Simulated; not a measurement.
# C4H3F7: single points with varied inputs, part 2 of 2

Gaussian basis; the settings change from run to run. Earlier steps stand in the parts before.

### Step 9. wB97X/x2c-TZVPPall

Options: a point charge of 2.00 e beside it, high accuracy.

Contents of in.yaml:

```yaml
crystal:
  periodic: [false, false, false]
  atoms:
    - {symbol: F, position_ang: [0.011989, -0.341778, 2.217962]}
    - {symbol: C, position_ang: [0.399880, 0.707652, 1.462265]}
    - {symbol: F, position_ang: [0.282289, 1.826487, 2.194243]}
    - {symbol: C, position_ang: [-0.525361, 0.810039, 0.240788]}
    - {symbol: F, position_ang: [-0.058522, 1.819123, -0.528391]}
    - {symbol: F, position_ang: [-1.756012, 1.165296, 0.674004]}
    - {symbol: C, position_ang: [-0.689724, -0.458185, -0.573739]}
    - {symbol: C, position_ang: [0.551837, -1.017765, -1.225869]}
    - {symbol: F, position_ang: [1.492762, -1.342361, -0.325168]}
    - {symbol: F, position_ang: [0.243240, -2.132722, -1.894783]}
    - {symbol: F, position_ang: [1.107608, -0.169263, -2.090493]}
    - {symbol: H, position_ang: [1.444339, 0.577123, 1.170078]}
    - {symbol: H, position_ang: [-1.410910, -0.240522, -1.363183]}
    - {symbol: H, position_ang: [-1.106214, -1.232323, 0.071088]}
basis:
  gaussian: {orbitals: x2c-TZVPPall, point_charges: [{charge: 2.00, position_ang: [4.296, -0.988, 0.208]}]}
hamiltonian: {xc: {name: wB97X}}
accuracy: high
output: {forces: true}
```

Command:

```console
$ dft run in.yaml --threads 4 --pin off --events-out ev --progress --plain --max-ram 66560MiB --backend cuda --devices 0, --max-vram 37GiB
```

The log of the run (excerpt; [...] marks lines left out):

```text
Functional definition: wB97X
  name "wB97X"
  cite "Chai & Head-Gordon, J. Chem. Phys. 128, 084106 (2008) doi:10.1063/1.2834918"
  cite "Becke, J. Chem. Phys. 107, 8554 (1997) doi:10.1063/1.475007"
[...]
  # The coefficients of nought are those of the uniform gas.
[...]
      + exact_x_lr(omega)
[...]
      + integral(e_c_pw_opposite_spin*poly(b97_u_opposite, 1, cos1, cos2, cos3, cos4))
6853 factors; integrals over basis functions are off by at most 4.8e-8 eV
563 factors; integrals over basis functions are off by at most 1.9e-9 eV
[...]
mean field -23239.64220631 eV, -854.0410986867 hartree, gradient 8.7e-8 eV, S^2 0.000000; 0 other end points of the search recorded, 0 dependent functions left out
[...]
reference -23239.64220348 eV, -854.0410985828 hartree; 45, 45 occupied and 338, 338 virtual orbitals, 6853 factors
Total energy: -23239.64220348 eV, -854.0410985828 hartree
[...]
Atom 4 at    -0.058522     1.819123    -0.528391 Å, force     0.282207    -0.000719    -0.074243 eV/Å
Atom 5 at    -1.756012     1.165296     0.674004 Å, force     0.497617    -0.227801    -0.030244 eV/Å
Atom 6 at    -0.689724    -0.458185    -0.573739 Å, force     0.040028    -0.149214     0.157530 eV/Å
Atom 7 at     0.551837    -1.017765    -1.225869 Å, force    -2.976611     0.270959    -1.962117 eV/Å
Atom 8 at     1.492762    -1.342361    -0.325168 Å, force     2.506678    -0.450665     1.388166 eV/Å
Atom 9 at     0.243240    -2.132722    -1.894783 Å, force     0.524849     0.294583     0.412111 eV/Å
Atom 10 at     1.107608    -0.169263    -2.090493 Å, force     0.603173    -0.010926     0.177592 eV/Å
Atom 11 at     1.444339     0.577123     1.170078 Å, force     0.312925     0.014185    -0.056735 eV/Å
Atom 12 at    -1.410910    -0.240522    -1.363183 Å, force     0.064180    -0.057371    -0.015817 eV/Å
Atom 13 at    -1.106214    -1.232323     0.071088 Å, force    -0.056454    -0.013804    -0.046939 eV/Å
Dipole moment:    -0.766607    -0.071489    -0.198084 e Å
```

Wall time 27 s (1 × H100 (card shared with other runs) with 4 threads of AMD EPYC 7R13, shared host); peak host memory 1.8 GiB.

Largest force 3.575 eV/Å, dipole 3.82 D.

### Step 10. CAM-B3LYP/def2-mTZVP

This run has multiplicity 3, restricted open-shell orbitals, coordinates scaled by 0.96, the search for lower states set to light.

Contents of in.yaml:

```yaml
crystal:
  periodic: [false, false, false]
  atoms:
    - {symbol: F, position_ang: [0.011509, -0.328107, 2.129243]}
    - {symbol: C, position_ang: [0.383884, 0.679346, 1.403774]}
    - {symbol: F, position_ang: [0.270997, 1.753427, 2.106473]}
    - {symbol: C, position_ang: [-0.504346, 0.777637, 0.231156]}
    - {symbol: F, position_ang: [-0.056181, 1.746358, -0.507255]}
    - {symbol: F, position_ang: [-1.685772, 1.118684, 0.647044]}
    - {symbol: C, position_ang: [-0.662135, -0.439857, -0.550790]}
    - {symbol: C, position_ang: [0.529763, -0.977055, -1.176834]}
    - {symbol: F, position_ang: [1.433051, -1.288666, -0.312161]}
    - {symbol: F, position_ang: [0.233511, -2.047413, -1.818991]}
    - {symbol: F, position_ang: [1.063304, -0.162492, -2.006873]}
    - {symbol: H, position_ang: [1.386565, 0.554038, 1.123275]}
    - {symbol: H, position_ang: [-1.354474, -0.230901, -1.308656]}
    - {symbol: H, position_ang: [-1.061965, -1.183030, 0.068245]}
basis:
  gaussian: {orbitals: def2-mTZVP}
magnetization: {spin_polarized: false, initial_magnetization: 2}
hamiltonian: {xc: {name: CAM-B3LYP}}
scf: {lower_state_search: light}
output: {forces: true}
```

Command:

```console
$ dft run in.yaml --threads 4 --pin off --events-out ev --progress --plain --max-ram 66560MiB --backend cpu
```

The log of the run (excerpt; [...] marks lines left out):

```text
Functional definition: CAM-B3LYP
  name "CAM-B3LYP"
  cite "Yanai, Tew & Handy, Chem. Phys. Lett. 393, 51 (2004) doi:10.1016/j.cplett.2004.06.011"
  cite "Iikura, Tsuneda, Yanai & Hirao, J. Chem. Phys. 115, 3540 (2001) doi:10.1063/1.1383587"
  cite "Becke, Phys. Rev. A 38, 3098 (1988) doi:10.1103/PhysRevA.38.3098"
  cite "Lee, Yang & Parr, Phys. Rev. B 37, 785 (1988) doi:10.1103/PhysRevB.37.785"
  cite "Vosko, Wilk & Nusair, Can. J. Phys. 58, 1200 (1980) doi:10.1139/p80-159"
[...]
  # Exact exchange under (alpha + beta erf(omega r))/r, Becke's under what is left of 1/r.
[...]
1869 factors; their error is unknown
413 factors; integrals over basis functions are off by at most 4.2e-6 eV
[...]
mean field -23207.32442674 eV, -852.8534421931 hartree, gradient 1.3e-5 eV, S^2 2.000000; 6 other end points of the search recorded, 0 dependent functions left out
[...]
Atom 4 at    -0.056181     1.746358    -0.507255 Å, force     0.963056     2.736984    -1.422279 eV/Å
Atom 5 at    -1.685772     1.118684     0.647044 Å, force    -6.071968     2.321552     1.169533 eV/Å
Atom 6 at    -0.662135    -0.439857    -0.550790 Å, force    -0.279938    -1.006214     0.714015 eV/Å
Atom 7 at     0.529763    -0.977055    -1.176834 Å, force    -0.470189     0.271000     0.420087 eV/Å
Atom 8 at     1.433051    -1.288666    -0.312161 Å, force     2.340621    -0.756241     2.589295 eV/Å
Atom 9 at     0.233511    -2.047413    -1.818991 Å, force    -1.064906    -3.152753    -1.895297 eV/Å
Atom 10 at     1.063304    -0.162492    -2.006873 Å, force     1.490298     2.576600    -2.484615 eV/Å
Atom 11 at     1.386565     0.554038     1.123275 Å, force     4.864663    -0.130181    -0.710260 eV/Å
Atom 12 at    -1.354474    -0.230901    -1.308656 Å, force    -1.204851     0.388992    -1.123640 eV/Å
Atom 13 at    -1.061965    -1.183030     0.068245 Å, force    -0.709550    -1.221890     0.798276 eV/Å
Dipole moment:    -0.515275    -0.198096    -0.313501 e Å
```

Wall time 38 s (4 threads of AMD EPYC 7R13, shared host); peak memory 1.9 GiB.

Largest force 6.605 eV/Å, dipole 3.05 D.

### Step 11. The runs in one table

| level | charge | multiplicity | geometry | functions | energy (eV) | time |
| --- | --- | --- | --- | --- | --- | --- |
| wB97X-V/6-31G* | 0 | 1 | shaken | 171 | -23202.809 | 39 s |
| r2SCAN50/def2-SVP | 0 | 1 | relaxed, point charge | 169 | -23181.870 | 2.5 s |
| PBE0/6-31G* | 0 | 1 | scaled | 171 | -23186.937 | 4.5 s |
| r2SCAN0/6-31++G** | 0 | 1 | scaled | 227 | -23185.913 | 14 s |
| RPBE/pcseg-2 | 0 | 3 | relaxed | 372 | -23214.445 | 42 s |
| PBE0-DH/def2-SVPD | 0 | 1 | scaled | 265 | -23172.996 | 11 s |
| PBE/cc-pVDZ | 0 | 3 | shaken, point charge | 169 | -23174.974 | 25 s |
| wB97X/x2c-TZVPPall | 0 | 1 | relaxed, point charge | 383 | -23239.642 | 27 s |
| CAM-B3LYP/def2-mTZVP | 0 | 3 | scaled | 218 | -23207.325 | 38 s |

### Step 12. Summary of results

The summary covers parts 1 to 2.

| quantity | value |
| --- | --- |
| runs | 9 |
| quickest | r2SCAN50/def2-SVP, 2.5 s |
| slowest | RPBE/pcseg-2, 42 s |

What this shows: The runs differ in state or geometry as well as level, so their energies can't be set against each other. RPBE/pcseg-2 took 17 times as long as r2SCAN50/def2-SVP. The jobs differ in tasks and options as well as level.
